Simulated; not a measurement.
**CH6Ge: energies up the ladder**

Aim: energies up the ladder, for CH6Ge, with the cost of each level.

Method: the levels named in each step.

## (1) The system as given

Bond lengths: C1–Ge2 1.958 Å, C1–H3 1.088 Å, C1–H4 1.086 Å, C1–H5 1.088 Å, Ge2–H6 1.494 Å, Ge2–H7 1.494 Å, Ge2–H8 1.494 Å. Angles: C1–Ge2–H6 111.4°, C1–Ge2–H7 111.4°, C1–Ge2–H8 111.4°, H6–Ge2–H7 107.5°, H6–Ge2–H8 107.5°, H7–Ge2–H8 107.5°, Ge2–C1–H3 110.7°, Ge2–C1–H4 110.8°, Ge2–C1–H5 110.7°, H3–C1–H4 108.1°, H3–C1–H5 108.2°, H4–C1–H5 108.1°.

Structure file:

```xyz
8

C    -1.6279   -0.1896    0.0232
Ge    0.3171    0.0369   -0.0045
H    -2.0873    0.5094    0.7182
H    -1.8951   -1.1964    0.3308
H    -2.0503   -0.0139   -0.9636
H     0.6991    1.4229   -0.4114
H     0.9626   -0.9067   -0.9665
H     0.9150   -0.2160    1.3412
```

## (2) A rough first relaxation, PBE-D4/def2-SVPD

input.yaml reads:

```yaml
crystal:
  periodic: [false, false, false]
  atoms:
    - { symbol: C, position_ang: [-1.62794, -0.18959, 0.02324] }
    - { symbol: Ge, position_ang: [0.31712, 0.03695, -0.00448] }
    - { symbol: H, position_ang: [-2.08729, 0.50945, 0.71823] }
    - { symbol: H, position_ang: [-1.89511, -1.19636, 0.33083] }
    - { symbol: H, position_ang: [-2.05025, -0.0139, -0.96355] }
    - { symbol: H, position_ang: [0.69911, 1.42292, -0.41143] }
    - { symbol: H, position_ang: [0.96264, -0.90666, -0.96645] }
    - { symbol: H, position_ang: [0.91503, -0.21602, 1.34119] }
basis:
  gaussian: { orbitals: def2-SVPD }
hamiltonian:
  xc: pbe
  dispersion: d4
relax:
  f_tol: 0.03
  max_steps: 200
```

On the command line:

```console
$ dft run input.yaml --threads 4 --pin off --max-ram 10240MiB --backend cpu --events-out ev --progress --plain --runs-dir out
```

After this run come: Relaxation, PBE0-D4/def2-TZVPPD; Frequencies, PBE0-D4/def2-TZVPPD; Single point, PBE-D4/def2-TZVPPD; Single point, r2SCAN-D4/def2-TZVPPD; Single point, B3LYP-D4/def2-TZVPPD; Single point, wB97M-V/def2-TZVPPD; Single point, B2PLYP/def2-TZVPPD; Single point, LDA/def2-TZVPPD; Single point, PBE0-D4/def2-SVPD; Single point, PBE-D4/def2-SVPD; Single point, CCSD(T)/def2-TZVPPD; Single point, MP2/def2-QZVPPD.

**Question.** What will these runs give? Wanted: C1–Ge2 at PBE0-D4/def2-TZVPPD; frequencies at PBE0-D4/def2-TZVPPD; energy at CCSD(T)/CBS.

**Answer**, as computed:

```
                          quantity             value
     C1–Ge2 at PBE0-D4/def2-TZVPPD           1.952 Å
frequencies at PBE0-D4/def2-TZVPPD  164 to 3158 cm⁻¹
             energy at CCSD(T)/CBS     -57627.362 eV
```

What this shows: Against the measured dipole moment of CH6Ge, 0.643 D (NIST CCCBDB Release 22 (SRD 101), experimental dipoles), the calculated 0.72 D is off by +12.5 %. That is PBE0-D4/def2-TZVPPD. No mode is imaginary, so the geometry is a minimum. These totals serve in differences with atoms or fragments at the same level; alone they don't rank the methods.

**Sources of the measured values.**

NIST CCCBDB Release 22 (SRD 101), experimental dipoles reports, for the gas of CH6Ge: dipole moment 0.643 D.

Timing: 13 of the runs behind this (inputs of 8 atoms) took 0.63 to 74 s of wall time each (median 2.7 s), on 4 threads of Arm Neoverse V1. Of these: PBE-D4/def2-SVPD single point, 0.63 s; LDA/def2-TZVPPD single point, 0.77 s; B3LYP-D4/def2-TZVPPD single point, 1.9 s; wB97M-V/def2-TZVPPD single point, 5.3 s; PBE0-D4/def2-TZVPPD relaxation, 10 s; PBE0-D4/def2-TZVPPD vibrational analysis, 74 s. This isn't a like-for-like benchmark. The hosts were shared, so the times are rough. The program was a development build.
